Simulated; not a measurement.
## InAg: the effect of functional

The system is InAg.

```
In Ag
1.0
     3.39406    0.00000    0.00000
     0.00000    3.39406    0.00000
     0.00000    0.00000    3.39406
In Ag
1 1
Direct
  0.50000 0.50000 0.50000
  0.00000 0.00000 0.00000
```

The cell comes from a database or a generator and needn't be the stable form of this composition.

The cell isn't the ideal one: volume scaled by 0.94.

Alike in all runs:

```yaml
Program: an electronic-structure code
Task: single point
Potentials_or_basis: all-electron LAPW, scalar-relativistic
Basis_error_allowed: 0.001 eV/atom
k_mesh: 8 × 8 × 8
Occupations: fermi-dirac, width 0.05 eV
Spin: no spin polarisation
```

```tsv
functional	cutoff	pressure (GPa)
LDA	231 eV (chosen from the basis error)	-1.4
PBEsol	230 eV (chosen from the basis error)	1.8
r2SCAN	230 eV (chosen from the basis error)	?
```

Problem. What does the run with functional r2SCAN give?

Solution. Pressure 4.3 GPa.

Time and hardware: 3 timed runs behind this (inputs of 2 atoms) took 8.4 to 15 s of wall time each, on one thread of Intel Xeon at 2.7 GHz. The hosts were shared with other jobs. The program was a development build.
